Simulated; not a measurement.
# SiGe₂H₆: a spread of methods and bases

Aim: run SiGe₂H₆ under a spread of inputs, and see what each costs and gives.

Computed with an electronic-structure code, Gaussian basis. Level: the settings change from run to run.

**1. The molecule**

An earlier PBE0-D4 in a triple-zeta def2 set relaxation fixed the geometry.

SMILES `[SiH2]1[GeH2][GeH2]1`, 9 atoms, charge 0, spin multiplicity 1.

Atoms are counted from 1 here; the program's logs count them from 0.

Bond lengths: Si1–Ge2 2.378 Å, Si1–Ge3 2.378 Å, Si1–H4 1.484 Å, Si1–H5 1.484 Å, Ge2–Ge3 2.436 Å, Ge2–H6 1.532 Å, Ge2–H7 1.532 Å, Ge3–H8 1.532 Å, Ge3–H9 1.532 Å. Angles: Ge2–Si1–Ge3 61.6°, Ge2–Si1–H4 118.4°, Ge2–Si1–H5 118.5°, Ge3–Si1–H4 118.4°, Ge3–Si1–H5 118.5°, H4–Si1–H5 112.6°, Si1–Ge2–Ge3 59.2°, Si1–Ge2–H6 118.9°, Si1–Ge2–H7 118.9°, Ge3–Ge2–H6 118.3°, Ge3–Ge2–H7 118.3°, H6–Ge2–H7 113.1°, Si1–Ge3–Ge2 59.2°, Si1–Ge3–H8 118.9°, Si1–Ge3–H9 118.9°, Ge2–Ge3–H8 118.3°, Ge2–Ge3–H9 118.3°, H8–Ge3–H9 113.1°.

**2. B3LYP/aug-cc-pVDZ**

This run has charge -1, multiplicity 2, density fitting with cc-pVTZ-jkfit, finite nuclei.

File in.yaml:

```yaml
crystal:
  periodic: [false, false, false]
  atoms:
    - {symbol: Si, position_ang: [-1.125050, 0.330210, -0.707974]}
    - {symbol: Ge, position_ang: [1.208978, 0.600066, -0.338938]}
    - {symbol: Ge, position_ang: [-0.103081, -0.924679, 1.034898]}
    - {symbol: H, position_ang: [-1.568932, -0.387769, -1.928620]}
    - {symbol: H, position_ang: [-2.033261, 1.444482, -0.339150]}
    - {symbol: H, position_ang: [1.712859, 1.899151, 0.297009]}
    - {symbol: H, position_ang: [2.192654, 0.004097, -1.350440]}
    - {symbol: H, position_ang: [0.097033, -2.431104, 0.843575]}
    - {symbol: H, position_ang: [-0.381201, -0.534454, 2.489649]}
basis:
  gaussian: {orbitals: aug-cc-pVDZ, fitting: {mean_field: cc-pVTZ-jkfit}, nuclear_model: gaussian}
total_charge: -1
magnetization: {spin_polarized: true, initial_magnetization: 1}
hamiltonian: {xc: {name: B3LYP}}
output: {forces: true}
```

Launch:

```
$ dft run in.yaml --threads 4 --pin off --events-out ev --progress --plain --max-ram 10444MiB
```

The program printed, shortened:

```text
Functional definition: B3LYP
  name "B3LYP"
  cite "Stephens, Devlin, Chabalowski & Frisch, J. Phys. Chem. 98, 11623 (1994) doi:10.1021/j100096a001"
  cite "Becke, Phys. Rev. A 38, 3098 (1988) doi:10.1103/PhysRevA.38.3098"
  cite "Lee, Yang & Parr, Phys. Rev. B 37, 785 (1988) doi:10.1103/PhysRevB.37.785"
  cite "Vosko, Wilk & Nusair, Can. J. Phys. 58, 1200 (1980) doi:10.1139/p80-159"
[...]
715 factors; integrals over basis functions are off by at most 2.2e-1 eV
[...]
mean field -121011.73986628 eV, -4447.0994153824 hartree, gradient 8.4e-7 eV, S^2 0.750303; 10 other end points of the search recorded, 0 dependent functions left out
[...]
reference -121011.74012368 eV, -4447.0994248419 hartree; 43, 42 occupied and 110, 111 virtual orbitals, 715 factors
Total energy: -121011.74012368 eV, -4447.0994248419 hartree
Atom 0 at    -1.125050     0.330210    -0.707974 Å, force    -0.270016     0.079380    -0.169858 eV/Å
Atom 1 at     1.208978     0.600066    -0.338938 Å, force     0.443392     0.248152    -0.157105 eV/Å
Atom 2 at    -0.103081    -0.924679     1.034898 Å, force    -0.076714    -0.356116     0.387374 eV/Å
Atom 3 at    -1.568932    -0.387769    -1.928620 Å, force    -0.102535    -0.055757    -0.159940 eV/Å
Atom 4 at    -2.033261     1.444482    -0.339150 Å, force    -0.149644     0.129732     0.001314 eV/Å
Atom 5 at     1.712859     1.899151     0.297009 Å, force     0.143732     0.315292     0.010138 eV/Å
Atom 6 at     2.192654     0.004097    -1.350440 Å, force     0.223974    -0.001110    -0.264642 eV/Å
Atom 7 at     0.097033    -2.431104     0.843575 Å, force    -0.066117    -0.338052     0.038987 eV/Å
Atom 8 at    -0.381201    -0.534454     2.489649 Å, force    -0.146072    -0.021522     0.313731 eV/Å
Dipole moment:    -0.070585     0.020724    -0.044633 e Å
```

Run time: 30 s. Hardware: 4 threads of Intel Xeon at 2.80GHz, shared host; peak memory 0.67 GiB.

Largest force 0.532 eV/Å, ⟨S²⟩ 0.750.

**3. revPBE/aug-pcseg-2**

Options: finite nuclei, high accuracy.

Edit in.yaml of step 2 so:

```diff
@@ -13,6 +13,5 @@
 basis:
-  gaussian: {orbitals: aug-cc-pVDZ, fitting: {mean_field: cc-pVTZ-jkfit}, nuclear_model: gaussian}
-total_charge: -1
-magnetization: {spin_polarized: true, initial_magnetization: 1}
-hamiltonian: {xc: {name: B3LYP}}
+  gaussian: {orbitals: aug-pcseg-2, nuclear_model: gaussian}
+hamiltonian: {xc: {name: revPBE}}
+accuracy: high
 output: {forces: true}
```

Same command.

The program printed, shortened:

```text
Functional definition: revPBE
  name "revPBE"
  cite "Zhang & Yang, Phys. Rev. Lett. 80, 890 (1998) doi:10.1103/PhysRevLett.80.890"
  cite "Perdew, Burke & Ernzerhof, Phys. Rev. Lett. 77, 3865 (1996) doi:10.1103/PhysRevLett.77.3865"
[...]
4449 factors; integrals over basis functions are off by at most 4.7e-9 eV
[...]
mean field -121003.19611088 eV, -4446.7854381626 hartree, gradient 1.9e-8 eV, S^2 0.000000; 0 other end points of the search recorded, 0 dependent functions left out
[...]
reference -121003.19612178 eV, -4446.7854385633 hartree; 42, 42 occupied and 264, 264 virtual orbitals, 4449 factors
Total energy: -121003.19612178 eV, -4446.7854385633 hartree
Atom 0 at    -1.125050     0.330210    -0.707974 Å, force    -0.150162     0.044183    -0.094502 eV/Å
Atom 1 at     1.208978     0.600066    -0.338938 Å, force     0.187780     0.104953    -0.066541 eV/Å
Atom 2 at    -0.103081    -0.924679     1.034898 Å, force    -0.032459    -0.150764     0.163966 eV/Å
Atom 3 at    -1.568932    -0.387769    -1.928620 Å, force    -0.079297    -0.085906    -0.171185 eV/Å
Atom 4 at    -2.033261     1.444482    -0.339150 Å, force    -0.139241     0.149973     0.033791 eV/Å
Atom 5 at     1.712859     1.899151     0.297009 Å, force     0.084735     0.178619     0.074199 eV/Å
Atom 6 at     2.192654     0.004097    -1.350440 Å, force     0.146517    -0.065213    -0.137389 eV/Å
Atom 7 at     0.097033    -2.431104     0.843575 Å, force     0.021910    -0.209741    -0.007045 eV/Å
Atom 8 at    -0.381201    -0.534454     2.489649 Å, force    -0.039783     0.033896     0.204707 eV/Å
Dipole moment:    -0.007369     0.002165    -0.004621 e Å
```

Run time: 34 s. Hardware: 4 threads of Intel Xeon at 2.80GHz, shared host; peak memory 2.6 GiB.

Largest force 0.225 eV/Å, dipole 0.04 D.

**4. PBEsol/STO-3G**

Set apart from the defaults: charge -1, multiplicity 2, D3(BJ) dispersion, relativity set to none.

Edit in.yaml of step 3 so:

```diff
@@ -13,5 +13,5 @@
 basis:
-  gaussian: {orbitals: aug-pcseg-2, nuclear_model: gaussian}
-hamiltonian: {xc: {name: revPBE}}
-accuracy: high
-output: {forces: true}
+  gaussian: {orbitals: STO-3G}
+total_charge: -1
+magnetization: {spin_polarized: true, initial_magnetization: 1}
+hamiltonian: {xc: {name: PBEsol}, dispersion: d3bj, pseudopotentials: {relativity: none}}
```

Launched as before.

The program printed:

```text
Functional definition: PBEsol
  name "PBEsol"
  cite "Perdew et al., Phys. Rev. Lett. 100, 136406 (2008) doi:10.1103/PhysRevLett.100.136406"
  cite "Perdew, Burke & Ernzerhof, Phys. Rev. Lett. 77, 3865 (1996) doi:10.1103/PhysRevLett.77.3865"
  parent pbesol
  exchange = pbesol_x
  correlation = pbesol_c
535 factors; integrals over basis functions are off by at most 2.4e-5 eV
mean field evaluation 1: about -119191.1421 eV, gradient 2.9e2 eV
mean field evaluation 2: about -119326.6786 eV, gradient 8.2e1 eV
mean field evaluation 4: about -118204.2653 eV, gradient 4.6e2 eV
mean field evaluation 8: about -119367.2509 eV, gradient 8.2e1 eV
mean field evaluation 16: about -119486.1200 eV, gradient 1.3e-2 eV
mean field evaluation 32: about -119485.4968 eV, gradient 2.0e0 eV
mean field -119486.07749346 eV, -4391.0323573124 hartree, gradient 7.9e-5 eV, S^2 0.753200; 2 other end points of the search recorded, 0 dependent functions left out
reference -119486.07751533 eV, -4391.0323581162 hartree; 43, 42 occupied and 8, 9 virtual orbitals, 535 factors
Total energy: -119486.17608823 eV, -4391.0359806034 hartree
```

Wall time 1.8 s (4 threads of Intel Xeon at 2.80GHz, shared host).

⟨S²⟩ 0.753.

**5. SVWN5/6-31G**

Options: atoms shaken by 0.08 Å.

File in.yaml:

```yaml
crystal:
  periodic: [false, false, false]
  atoms:
    - {symbol: Si, position_ang: [-1.176935, 0.158427, -0.797517]}
    - {symbol: Ge, position_ang: [1.185529, 0.562168, -0.229242]}
    - {symbol: Ge, position_ang: [-0.181313, -1.022353, 0.904336]}
    - {symbol: H, position_ang: [-1.551543, -0.500033, -1.895595]}
    - {symbol: H, position_ang: [-2.066087, 1.442787, -0.328862]}
    - {symbol: H, position_ang: [1.607806, 1.725366, 0.353560]}
    - {symbol: H, position_ang: [2.190807, -0.121969, -1.454291]}
    - {symbol: H, position_ang: [0.095166, -2.415718, 0.822144]}
    - {symbol: H, position_ang: [-0.282754, -0.581493, 2.446051]}
basis:
  gaussian: {orbitals: 6-31G}
hamiltonian: {xc: {name: SVWN5}}
```

The command is unchanged.

The program printed:

```text
Functional definition: SVWN5
  name "SVWN5"
  cite "Dirac, Proc. Camb. Phil. Soc. 26, 376 (1930) doi:10.1017/S0305004100016108"
  cite "Slater, Phys. Rev. 81, 385 (1951) doi:10.1103/PhysRev.81.385"
  cite "Vosko, Wilk & Nusair, Can. J. Phys. 58, 1200 (1980) doi:10.1139/p80-159"
  exchange = slater_x
  correlation = vwn5_c
1107 factors; their error is unknown
mean field evaluation 1: about -120783.9269 eV, gradient 2.3e1 eV
mean field evaluation 2: about -120784.2800 eV, gradient 1.9e1 eV
mean field evaluation 4: about -120785.1413 eV, gradient 1.3e0 eV
mean field evaluation 8: about -120785.0891 eV, gradient 1.8e-2 eV
mean field -120785.08909698 eV, -4438.7701532402 hartree, gradient 6.8e-5 eV, S^2 0.000000; 0 other end points of the search recorded, 0 dependent functions left out
reference -120785.08914236 eV, -4438.7701549078 hartree; 42, 42 occupied and 41, 41 virtual orbitals, 1107 factors
Total energy: -120785.08914236 eV, -4438.7701549078 hartree
```

It took 0.5 s on 4 threads of Intel Xeon at 2.80GHz, shared host.

**6. wB97M-V/def2-SVP**

Set apart from the defaults: charge +1, multiplicity 2, a grid of angular degree 23.

File in.yaml:

```yaml
crystal:
  periodic: [false, false, false]
  atoms:
    - {symbol: Si, position_ang: [-1.125050, 0.330210, -0.707974]}
    - {symbol: Ge, position_ang: [1.208978, 0.600066, -0.338938]}
    - {symbol: Ge, position_ang: [-0.103081, -0.924679, 1.034898]}
    - {symbol: H, position_ang: [-1.568932, -0.387769, -1.928620]}
    - {symbol: H, position_ang: [-2.033261, 1.444482, -0.339150]}
    - {symbol: H, position_ang: [1.712859, 1.899151, 0.297009]}
    - {symbol: H, position_ang: [2.192654, 0.004097, -1.350440]}
    - {symbol: H, position_ang: [0.097033, -2.431104, 0.843575]}
    - {symbol: H, position_ang: [-0.381201, -0.534454, 2.489649]}
basis:
  gaussian: {orbitals: def2-SVP, final_grid: {core_spheres: 8, valence_spheres: 7, degree: 23}}
total_charge: 1
magnetization: {spin_polarized: true, initial_magnetization: 1}
hamiltonian: {xc: {name: wB97M-V}}
```

Launched as before.

The program printed, shortened:

```text
Functional definition: wB97M-V
  name "wB97M-V"
  cite "Mardirossian & Head-Gordon, J. Chem. Phys. 144, 214110 (2016) doi:10.1063/1.4952647"
  cite "Becke, J. Chem. Phys. 107, 8554 (1997) doi:10.1063/1.475007"
  cite "Vydrov & Van Voorhis, J. Chem. Phys. 133, 244103 (2010) doi:10.1063/1.3521275"
  # Of w^i u^j: cxij and so on, Table III.
[...]
  gx(w, u) = 1 - cx + cx01*u + cx10*w
  gss(w, u) = css00 + css04*u^4 + css10*w + css20*w^2 + css43*w^4*u^3
  gos(w, u) = cos00 + cos10*w + (cos20 + cos21*u)*w^2 + (cos60 + cos61*u)*w^6
[...]
      + integral(e_c_pw_mod_opposite_spin*gos(b97_w_opposite, b97_u_opposite)) + vv10(b, c)
1106 factors; integrals over basis functions are off by at most 1.4e-3 eV
349 factors; integrals over basis functions are off by at most 5.3e-6 eV
[...]
mean field -120978.23377095 eV, -4445.8680890902 hartree, gradient 2.1e-5 eV, S^2 0.754478; 2 other end points of the search recorded, 0 dependent functions left out
reference -120978.23381737 eV, -4445.8680907961 hartree; 42, 41 occupied and 70, 71 virtual orbitals, 1106 factors
Total energy: -120978.23381737 eV, -4445.8680907961 hartree
```

It took 7.5 s on 4 threads of Intel Xeon at 2.80GHz, shared host; peak memory 0.51 GiB.

⟨S²⟩ 0.754.

(Continued in part 2 of 2.)
